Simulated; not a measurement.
**AlGaN2: Sb on a Al site**

Aim: put Sb on a Al site into a supercell of AlGaN2 (P3m1 host), relax it, and see where its spin, its levels and any extra charge sit.

Method: DFT PBE, scalar-relativistic, plane waves, PAW.

### Step 1. The structure to begin with

The structure is trigonal, space group P3m1 (No. 156). Conventional cell: a = 3.145 Å, b = 3.145 Å, c = 5.097 Å, α = 90.00°, β = 90.00°, γ = 120.00°. Around Al (site symmetry 3m) lie 4 N at 1.89 to 1.90 Å. Ga (site symmetry 3m) is surrounded by 4 N at 1.93 to 1.96 Å. N (site symmetry 3m) is surrounded by 3 Al at 1.90 Å and 1 Ga at 1.96 Å. Around N (site symmetry 3m) lie 1 Al at 1.89 Å and 3 Ga at 1.93 Å.

Structure file:

```
CELL_PARAMETERS angstrom
-4.71792 2.72390 5.09689
4.71792 -2.72390 5.09689
4.71792 8.17168 -5.09689
ATOMIC_POSITIONS crystal
Al 0.49963 0.49963 0.00000
Al 0.99963 0.99963 0.00000
Al 0.83296 0.33297 0.16667
Al 0.33297 0.83296 0.16667
Al 0.16630 0.16630 0.33333
Al 0.66630 0.66630 0.33333
Al 0.49963 0.99963 0.50000
Al 0.99963 0.49963 0.50000
Al 0.83296 0.83296 0.66667
Al 0.33297 0.33297 0.66667
Al 0.16630 0.66630 0.83333
Al 0.66630 0.16630 0.83333
Ga 0.24859 0.41525 0.16667
Ga 0.74859 0.91525 0.16667
Ga 0.58192 0.24859 0.33333
Ga 0.08192 0.74859 0.33333
Ga 0.91525 0.08192 0.50000
Ga 0.41525 0.58192 0.50000
Ga 0.24859 0.91525 0.66667
Ga 0.74859 0.41525 0.66667
Ga 0.58192 0.74859 0.83333
Ga 0.08192 0.24859 0.83333
Ga 0.91525 0.58192 0.00000
Ga 0.41525 0.08192 0.00000
N 0.05590 0.22257 0.16667
N 0.55590 0.72257 0.16667
N 0.38923 0.05590 0.33333
N 0.88923 0.55590 0.33333
N 0.72257 0.88923 0.50000
N 0.22257 0.38923 0.50000
N 0.05590 0.72257 0.66667
N 0.55590 0.22257 0.66667
N 0.38923 0.55590 0.83333
N 0.88923 0.05590 0.83333
N 0.72257 0.38923 0.00000
N 0.22257 0.88923 0.00000
N 0.31408 0.31408 0.00000
N 0.81408 0.81408 0.00000
N 0.64741 0.14741 0.16667
N 0.14741 0.64741 0.16667
N 0.98075 0.98075 0.33333
N 0.48075 0.48075 0.33333
N 0.31408 0.81408 0.50000
N 0.81408 0.31408 0.50000
N 0.64741 0.64741 0.66667
N 0.14741 0.14741 0.66667
N 0.98075 0.48075 0.83333
N 0.48075 0.98075 0.83333
```

The runs take a perfect supercell of 48 atoms; the defect goes to fractional position (0.500, 0.500, 0.000).

### Step 2. The perfect supercell

The input, input.yaml:

```yaml
crystal:
  lattice:
    - [-4.717924, 2.723895, 5.096894]
    - [4.717924, -2.723895, 5.096894]
    - [4.717924, 8.171684, -5.096893]
  atoms:
    - { symbol: Al, position: [0.499632, 0.499632, 0.0] }
    - { symbol: Al, position: [0.999632, 0.999632, 0.0] }
    - { symbol: Al, position: [0.832965, 0.332965, 0.166667] }
    - { symbol: Al, position: [0.332965, 0.832965, 0.166667] }
    - { symbol: Al, position: [0.166299, 0.166299, 0.333333] }
    - { symbol: Al, position: [0.666299, 0.666299, 0.333333] }
    - { symbol: Al, position: [0.499632, 0.999632, 0.5] }
    - { symbol: Al, position: [0.999632, 0.499632, 0.5] }
    - { symbol: Al, position: [0.832965, 0.832965, 0.666667] }
    - { symbol: Al, position: [0.332965, 0.332965, 0.666667] }
    - { symbol: Al, position: [0.166299, 0.666299, 0.833333] }
    - { symbol: Al, position: [0.666299, 0.166299, 0.833333] }
    - { symbol: Ga, position: [0.248587, 0.415253, 0.166667] }
    - { symbol: Ga, position: [0.748587, 0.915253, 0.166667] }
    - { symbol: Ga, position: [0.581921, 0.248587, 0.333333] }
    - { symbol: Ga, position: [0.081921, 0.748587, 0.333333] }
    - { symbol: Ga, position: [0.915254, 0.08192, 0.5] }
    - { symbol: Ga, position: [0.415254, 0.58192, 0.5] }
    - { symbol: Ga, position: [0.248587, 0.915253, 0.666667] }
    - { symbol: Ga, position: [0.748587, 0.415253, 0.666667] }
    - { symbol: Ga, position: [0.581921, 0.748587, 0.833333] }
    - { symbol: Ga, position: [0.081921, 0.248587, 0.833333] }
    - { symbol: Ga, position: [0.915254, 0.58192, 0.0] }
    - { symbol: Ga, position: [0.415254, 0.08192, 0.0] }
    - { symbol: "N", position: [0.055901, 0.222568, 0.166667] }
    - { symbol: "N", position: [0.555901, 0.722568, 0.166667] }
    - { symbol: "N", position: [0.389235, 0.055902, 0.333333] }
    - { symbol: "N", position: [0.889235, 0.555902, 0.333333] }
    - { symbol: "N", position: [0.722568, 0.889235, 0.5] }
    - { symbol: "N", position: [0.222568, 0.389235, 0.5] }
    - { symbol: "N", position: [0.055901, 0.722568, 0.666667] }
    - { symbol: "N", position: [0.555901, 0.222568, 0.666667] }
    - { symbol: "N", position: [0.389235, 0.555902, 0.833333] }
    - { symbol: "N", position: [0.889235, 0.055902, 0.833333] }
    - { symbol: "N", position: [0.722568, 0.389235, 0.0] }
    - { symbol: "N", position: [0.222568, 0.889235, 0.0] }
    - { symbol: "N", position: [0.314079, 0.314079, 0.0] }
    - { symbol: "N", position: [0.814079, 0.814079, 0.0] }
    - { symbol: "N", position: [0.647412, 0.147412, 0.166667] }
    - { symbol: "N", position: [0.147412, 0.647412, 0.166667] }
    - { symbol: "N", position: [0.980746, 0.980746, 0.333333] }
    - { symbol: "N", position: [0.480746, 0.480746, 0.333333] }
    - { symbol: "N", position: [0.314079, 0.814079, 0.5] }
    - { symbol: "N", position: [0.814079, 0.314079, 0.5] }
    - { symbol: "N", position: [0.647412, 0.647412, 0.666667] }
    - { symbol: "N", position: [0.147412, 0.147412, 0.666667] }
    - { symbol: "N", position: [0.980746, 0.480746, 0.833333] }
    - { symbol: "N", position: [0.480746, 0.980746, 0.833333] }
basis:
  ecutwfc: 420
  fft_grid_basis: typed
kpoints:
  mp_grid: { grid: [2, 2, 2] }
hamiltonian:
  xc: pbe
  pseudopotentials: { kind: paw }
scf:
  occupations: { method: gaussian, width: 0.05 }
output:
  forces: true
  stress: false
  eigenvalues: true
  bader: false
  write_density: true
  volumetric_format: npy
```

The run is started by

```sh
dft run input.yaml --threads 4 --pin off --max-ram 10240MiB --backend cpu --events-out ev --progress --plain --runs-dir out
```

Log, cut to the lines that bear on the results:

```text
Warning: the atoms were moved onto the symmetric positions of the space group found under crystal.symmetry.tolerance 1.0e-5 (fractional; no operation is sought that the atoms, as they stand in a round, miss by more than twice it, and no atom is moved by as much as it), and the run uses [...]
Warning: RAYON_NUM_THREADS=4 ignored (pool sized by the plan → 4); use --threads N
[...]
Pseudopotentials: kind: paw
Pseudopotential: Al, paw, valence charge 3, recommended cutoff 420 eV (normal), Al.paw
Pseudopotential: Ga, paw, valence charge 13, recommended cutoff 420 eV (normal), Ga.paw
Pseudopotential: N, paw, valence charge 5, recommended cutoff 420 eV (normal), N.paw
Functional definition: PBE
[...]
Crystal: 48 atoms, lattice volume = 524.007 Å³
[...]
SCF iter   1: F=—  HF=-61105.407139 eV  |F-HF|=—  |Δ(HF+E_count)|=         —  Δρ=1.80e-3  dr2=3.90e-2  ethr=1.77e-3  ⟨swp⟩=5.7  Hψ=4824  notcnv=0  defer=91
[...]
SCF iter   8: F=-61105.398640 eV  HF=-61105.398640 eV  |F-HF|=4.05e-9  |Δ(HF+E_count)|=   1.42e-7  Δρ=1.82e-6  dr2=1.34e-8  ethr=3.21e-11  ⟨swp⟩=9.8  Hψ=4102  notcnv=0
[...]
SCF converged after 8 iterations
Free energy (F): -61105.398640 eV
[...]
E sigma→0 (E₀):  -61105.398640 eV
Fermi energy:    9.989671 eV
[...]
--- Forces (eV/Å), atoms counted from 1 ---
  atom   1  Al    -0.00048408     0.00027948     0.02631024
  atom   2  Al    -0.00048408     0.00027948     0.02631024
  atom   3  Al    -0.00048408     0.00027948     0.02631024
  atom   4  Al    -0.00048408     0.00027948     0.02631024
  atom   5  Al    -0.00048408     0.00027948     0.02631024
  atom   6  Al    -0.00048408     0.00027948     0.02631024
  atom   7  Al    -0.00048408     0.00027948     0.02631024
  atom   8  Al    -0.00048408     0.00027948     0.02631024
[...]
--- Band table (eV; the first three rows and the last of 6) ---
[...]
```

Wall time 3.5 s (4 threads of AMD EPYC 9R45 (Zen 5), shared host); peak memory 2.6 GiB.

### Step 3. Relaxing the defect cell

Atoms within 3.2 Å of the site are nudged at random by about 0.03 Å, and the nearest get small starting moments, so that symmetry and spin can break.

The input, input.yaml:

```yaml
crystal:
  lattice:
    - [-4.717924, 2.723895, 5.096894]
    - [4.717924, -2.723895, 5.096894]
    - [4.717924, 8.171684, -5.096893]
  atoms:
    - { symbol: Sb, position: [0.4942809324, 0.4959207013, -0.0046559181], spin: 0.5 }
    - { symbol: Al, position: [0.999632, 0.999632, 0.0] }
    - { symbol: Al, position: [0.8408362856, 0.3407223704, 0.1703492299] }
    - { symbol: Al, position: [0.3272402372, 0.8306587896, 0.1634566569] }
    - { symbol: Al, position: [0.166299, 0.166299, 0.333333] }
    - { symbol: Al, position: [0.6714931733, 0.6723499302, 0.3386328833] }
    - { symbol: Al, position: [0.499632, 0.999632, 0.5] }
    - { symbol: Al, position: [0.999632, 0.499632, 0.5] }
    - { symbol: Al, position: [0.832965, 0.832965, 0.666667] }
    - { symbol: Al, position: [0.3407979267, 0.3321849929, 0.6682066094] }
    - { symbol: Al, position: [0.1679729878, 0.6701921874, 0.8381870113] }
    - { symbol: Al, position: [0.6666376327, 0.1657048546, 0.8337272702] }
    - { symbol: Ga, position: [0.2463585206, 0.4172030836, 0.1610016677] }
    - { symbol: Ga, position: [0.7563747709, 0.9205451591, 0.1703642868] }
    - { symbol: Ga, position: [0.581921, 0.248587, 0.333333] }
    - { symbol: Ga, position: [0.081921, 0.748587, 0.333333] }
    - { symbol: Ga, position: [0.915254, 0.08192, 0.5] }
    - { symbol: Ga, position: [0.415254, 0.58192, 0.5] }
    - { symbol: Ga, position: [0.248587, 0.915253, 0.666667] }
    - { symbol: Ga, position: [0.748587, 0.415253, 0.666667] }
    - { symbol: Ga, position: [0.5770280382, 0.7555932762, 0.8362938967] }
    - { symbol: Ga, position: [0.0793610307, 0.2427448722, 0.8283252863] }
    - { symbol: Ga, position: [0.911717196, 0.5843880661, -6.22419e-05] }
    - { symbol: Ga, position: [0.4117307883, 0.0750759328, -0.0010346455] }
    - { symbol: "N", position: [0.055901, 0.222568, 0.166667] }
    - { symbol: "N", position: [0.5471412787, 0.7203425779, 0.1643629941], spin: 0.5 }
    - { symbol: "N", position: [0.389235, 0.055902, 0.333333] }
    - { symbol: "N", position: [0.889235, 0.555902, 0.333333] }
    - { symbol: "N", position: [0.722568, 0.889235, 0.5] }
    - { symbol: "N", position: [0.222568, 0.389235, 0.5] }
    - { symbol: "N", position: [0.055901, 0.722568, 0.666667] }
    - { symbol: "N", position: [0.555901, 0.222568, 0.666667] }
    - { symbol: "N", position: [0.391678369, 0.5637893594, 0.8354573544], spin: 0.5 }
    - { symbol: "N", position: [0.889235, 0.055902, 0.833333] }
    - { symbol: "N", position: [0.7243405627, 0.3917159873, -0.0014204034], spin: 0.5 }
    - { symbol: "N", position: [0.222568, 0.889235, 0.0] }
    - { symbol: "N", position: [0.3184708006, 0.3201162313, -0.0008070204], spin: 0.5 }
    - { symbol: "N", position: [0.814079, 0.814079, 0.0] }
    - { symbol: "N", position: [0.647412, 0.147412, 0.166667] }
    - { symbol: "N", position: [0.147412, 0.647412, 0.166667] }
    - { symbol: "N", position: [0.980746, 0.980746, 0.333333] }
    - { symbol: "N", position: [0.480746, 0.480746, 0.333333] }
    - { symbol: "N", position: [0.314079, 0.814079, 0.5] }
    - { symbol: "N", position: [0.814079, 0.314079, 0.5] }
    - { symbol: "N", position: [0.647412, 0.647412, 0.666667] }
    - { symbol: "N", position: [0.147412, 0.147412, 0.666667] }
    - { symbol: "N", position: [0.980746, 0.480746, 0.833333] }
    - { symbol: "N", position: [0.480746, 0.980746, 0.833333] }
magnetization:
  spin_polarized: true
basis:
  ecutwfc: 420
  fft_grid_basis: typed
kpoints:
  mp_grid: { grid: [2, 2, 2] }
hamiltonian:
  xc: pbe
  pseudopotentials: { kind: paw }
scf:
  occupations: { method: gaussian, width: 0.05 }
output:
  forces: true
  stress: false
  eigenvalues: false
  bader: false
  write_density: false
  volumetric_format: npy
  populations: true
relax:
  adjacent_minimum: "off"
  max_steps: 30
  f_tol: 0.05
```

The run is started by

```sh
dft run input.yaml --threads 4 --pin off --max-ram 10240MiB --backend cpu --events-out ev --progress --plain --runs-dir out
```

Log:

```text
settings of this run that can trade accuracy for cost: output.eigenvalues: false. Do not mix this run's numbers with those of runs without the same settings; the input reference describes each key
Warning: RAYON_NUM_THREADS=4 ignored (pool sized by the plan → 4); use --threads N
Engine: dft, x86_64-unknown-linux-gnu
[... 1 set-up line as earlier in the session ...]
Pseudopotential: Sb, paw, valence charge 15, recommended cutoff 420 eV (normal), Sb.paw
[... 4 set-up lines as earlier in the session ...]
  parameter kappa = 0.804
  parameter beta = 0.06672455060314922
  exchange = pbe_x(kappa = kappa, mu = beta*pi^2/3)
  correlation = pbe_c(beta = beta)
Crystal: 48 atoms, lattice volume = 524.007 Å³
Basis set: ecut = 420 eV, 10241 PW (Γ), exchange–correlation on 100×100×144 points (8 copies of the dense FFT grid, shifted against one another)
Bands: 212, of which v1, the nominal top of the filled ones, is band 162 counted from 1 (161 counted from 0)
Symmetry: 1 space group operations
Space group: P1 (ITA 1), of the structure as read, at distance tolerance 8.1e-5 Å
Magnetic group: BNS 1.1 (UNI 1), of the structure as read, at distance tolerance 8.1e-5 Å
k-points: 8
Non-local potential: Sb, projectors of the file, l = 0: 2, l = 1: 2, l = 2: 2, l = 3: 2
Non-local potential: Al, projectors of the file, l = 0: 2, l = 1: 2, l = 2: 1
Non-local potential: Ga, projectors of the file, l = 0: 2, l = 1: 2, l = 2: 3, l = 3: 1
Non-local potential: N, projectors of the file, l = 0: 2, l = 1: 2, l = 2: 1
PAW form: soft (Blöchl's): semilocal exchange-correlation on the pseudo side does not see the compensation charge
PAW one-centre angular grid: Sb, 590 points (default); XC on 64 Gauss nodes
PAW one-centre angular grid: Al, 110 points (default); XC on 64 Gauss nodes
PAW one-centre angular grid: Ga, 590 points (default); XC on 64 Gauss nodes
PAW one-centre angular grid: N, 110 points (default); XC on 64 Gauss nodes
Initial density: superposition of atomic densities (chi_scale 0.1, normalization cell, long waves kept (reshape's long-wave potential 0.23 eV rms))
Starting moments: Σ|m| = 2.5 μB on 5 of 48 sites
Initial wavefunctions: pseudopotential atomic-orbital guess
Functional: x = pbe(κ = 0.804, μ = 0.2195149727645171), c = pbe(β = 0.06672455060314922)
SCF iter   1: F=—  HF=-67069.225639 eV  |F-HF|=—  |Δ(HF+E_count)|=         —  Δρ=6.55e-2 (↑6.23e-2 ↓6.55e-2)  dr2=9.61e1  dr2_m=5.90e-1  M=0.374 μB ∫|m|=0.599 μB  β_m=0.30  ethr=3.10e-3  ⟨swp⟩=5.6  Hψ=12760  notcnv=0  defer=116
preconditioner: auto → Kerker (q_TF=auto, 2.518 Å⁻¹)  [metal: Δε(μ)=0.006 eV  Ē_g=17.065 eV  σ=0.050 eV  W_gap=0.06  n_scr=134 (ndim 8)  ℏωp=29.2 eV  f_vac=0.000  D(μ)=11.83/eV (n_scr^D=78)]
spin=Collinear: Kerker preconditioning applied to the charge; magnetization (m = ρ↑ − ρ↓) channel mixes plain (no charge-response kernel on spin).
SCF iter   2: F=—  HF=-67052.071840 eV  |F-HF|=—  |Δ(HF+E_count)|=    1.72e1  Δρ=3.96e-2 (↑3.76e-2 ↓3.96e-2)  dr2=3.83e1  dr2_m=3.13e-1  M=0.221 μB ∫|m|=0.414 μB  β_m=0.30  ethr=3.10e-3  ⟨swp⟩=2.4  Hψ=6340  notcnv=0  defer=679
SCF iter   3: F=—  HF=-67042.768873 eV  |F-HF|=—  |Δ(HF+E_count)|=    9.30e0  Δρ=1.85e-2 (↑1.85e-2 ↓1.73e-2)  dr2=5.79e0  dr2_m=1.74e-1  M=0.131 μB ∫|m|=0.317 μB  β_m=0.30  ethr=3.10e-3  ⟨swp⟩=4.4  Hψ=7008  notcnv=0  defer=685
SCF iter   4: F=—  HF=-67041.700063 eV  |F-HF|=—  |Δ(HF+E_count)|=    1.07e0  Δρ=6.14e-3 (↑6.14e-3 ↓5.14e-3)  dr2=7.90e-1  dr2_m=9.03e-2  M=0.138 μB ∫|m|=0.273 μB  β_m=0.30  ethr=1.79e-3  ⟨swp⟩=3.2  Hψ=4103  notcnv=0  defer=677
SCF iter   5: F=—  HF=-67041.700704 eV  |F-HF|=—  |Δ(HF+E_count)|=   6.41e-4  Δρ=5.13e-3 (↑5.13e-3 ↓4.77e-3)  dr2=4.00e-1  dr2_m=4.68e-2  M=0.166 μB ∫|m|=0.256 μB  β_m=0.30  ethr=2.44e-4  ⟨swp⟩=3.2  Hψ=3092  notcnv=0  defer=676
[... 118 lines left out ...]
    - { symbol: Ga, position: [0.24813670050288666, 0.918322775840184, 0.6669402419501598] }
    - { symbol: Ga, position: [0.746975840559585, 0.4157235784225493, 0.6654386251191239] }
    - { symbol: Ga, position: [0.5836998152210588, 0.755150434621556, 0.8294696925879314] }
    - { symbol: Ga, position: [0.07030264448036949, 0.2425619796282255, 0.8285691964484594] }
    - { symbol: Ga, position: [0.9281516274592938, 0.584014758385925, 0.0004640525176109328] }
    - { symbol: Ga, position: [0.41219106439473474, 0.07379440761403525, 0.0004627053800976416] }
    - { symbol: N, position: [0.05807624816161572, 0.2143469525196785, 0.17185027340202239] }
    - { symbol: N, position: [0.5632358024917927, 0.7536153607578212, 0.18848625229986665] }
    - { symbol: N, position: [0.39054688939672266, 0.06255272531103896, 0.3381555041853126] }
    - { symbol: N, position: [0.8875060018075618, 0.556344899009563, 0.33242788662006717] }
    - { symbol: N, position: [0.722936057576544, 0.8942640184454207, 0.5032366913035049] }
    - { symbol: N, position: [0.2189919859128236, 0.3897482274512997, 0.4952929312678567] }
    - { symbol: N, position: [0.05108796867481384, 0.7260904080583374, 0.6612548119498778] }
    - { symbol: N, position: [0.5553919023914762, 0.2251041233077993, 0.6679983568492763] }
    - { symbol: N, position: [0.37126036834813436, 0.569343908113158, 0.8066511365546536] }
    - { symbol: N, position: [0.8865768568177977, 0.04403500791195933, 0.8284545162527286] }
    - { symbol: N, position: [0.7731109334982486, 0.3692296363028995, 0.0014962664918649476] }
    - { symbol: N, position: [0.2204681096659104, 0.8818179070046424, 3.568684730337335e-5] }
    - { symbol: N, position: [0.28382017849243313, 0.2898129224151203, 0.0011500433705156222] }
    - { symbol: N, position: [0.8123424261978656, 0.8114682175465345, -0.0003135636332570374] }
    - { symbol: N, position: [0.6458330849543118, 0.15118137803334203, 0.16649971420766838] }
    - { symbol: N, position: [0.15300620037232712, 0.6515110496073424, 0.1715277390213984] }
    - { symbol: N, position: [0.9827095412776491, 0.9814363933532808, 0.3362631895327586] }
    - { symbol: N, position: [0.48108406052772656, 0.4832685735086715, 0.3337668455394177] }
    - { symbol: N, position: [0.31484673781086014, 0.8162428355170663, 0.5012583071213083] }
    - { symbol: N, position: [0.8140006753838918, 0.3154606758129761, 0.499372794980395] }
    - { symbol: N, position: [0.6472302085693875, 0.6464387301584209, 0.6637487134795752] }
    - { symbol: N, position: [0.14799737386658499, 0.15067754016156407, 0.6669659594823053] }
    - { symbol: N, position: [0.9819009416735938, 0.48075181345681706, 0.8293433262517373] }
    - { symbol: N, position: [0.4802428779552749, 0.9875229131540095, 0.8345333909615851] }
--- Löwdin populations: 48 sites ---
  site symbol       q [e]    m [muB]
     0     Sb     13.6745    -0.0000
     1     Al      1.8764    -0.0000
     2     Al      1.9083     0.0000
     3     Al      1.8994     0.0000
     4     Al      1.8869     0.0000
     5     Al      1.9017     0.0000
     6     Al      1.8819     0.0000
     7     Al      1.8803    -0.0000
     8     Al      1.8875     0.0000
     9     Al      1.9071    -0.0000
    10     Al      1.9015    -0.0000
    11     Al      1.9120     0.0000
    12     Ga     12.2548    -0.0000
    13     Ga     12.2599     0.0000
    14     Ga     12.2394     0.0000
    15     Ga     12.2441    -0.0000
    16     Ga     12.2399    -0.0000
    17     Ga     12.2394    -0.0000
    18     Ga     12.2388    -0.0000
    19     Ga     12.2448    -0.0000
    20     Ga     12.2614    -0.0000
    21     Ga     12.2574    -0.0000
    22     Ga     12.2635     0.0000
    23     Ga     12.2659    -0.0000
    24      N      5.9666     0.0000
    25      N      5.9222    -0.0000
    26      N      5.9646    -0.0000
    27      N      5.9521     0.0000
    28      N      5.9638    -0.0000
    29      N      5.9634     0.0000
    30      N      5.9652     0.0000
    31      N      5.9498    -0.0000
    32      N      5.9329     0.0000
    33      N      5.9643    -0.0000
    34      N      5.9441    -0.0000
    35      N      5.9542     0.0000
    36      N      5.7856     0.0000
    37      N      5.8073     0.0000
    38      N      5.8189    -0.0000
    39      N      5.8226     0.0000
    40      N      5.8223    -0.0000
    41      N      5.8194     0.0000
    42      N      5.8182    -0.0000
    43      N      5.8181     0.0000
    44      N      5.8231     0.0000
    45      N      5.8181     0.0000
    46      N      5.8219    -0.0000
    47      N      5.8192     0.0000
  spilling = 0.003813 (of n_electrons = 324.000000)
settings of this run that can trade accuracy for cost: output.eigenvalues: false. Do not mix this run's numbers with those of runs without the same settings; the input reference describes each key
```

It took 68 s on 4 threads of AMD EPYC 9R45 (Zen 5), shared host; peak memory 3.2 GiB.

```csv
step,energy from step 1 (eV),largest force component (eV/Å)
1,0.000,7.320
2,-2.456,3.813
3,-3.794,0.870
4,-3.783,0.809
5,-3.889,0.163
6,-3.902,0.040
```

[end of part 1 of 3]
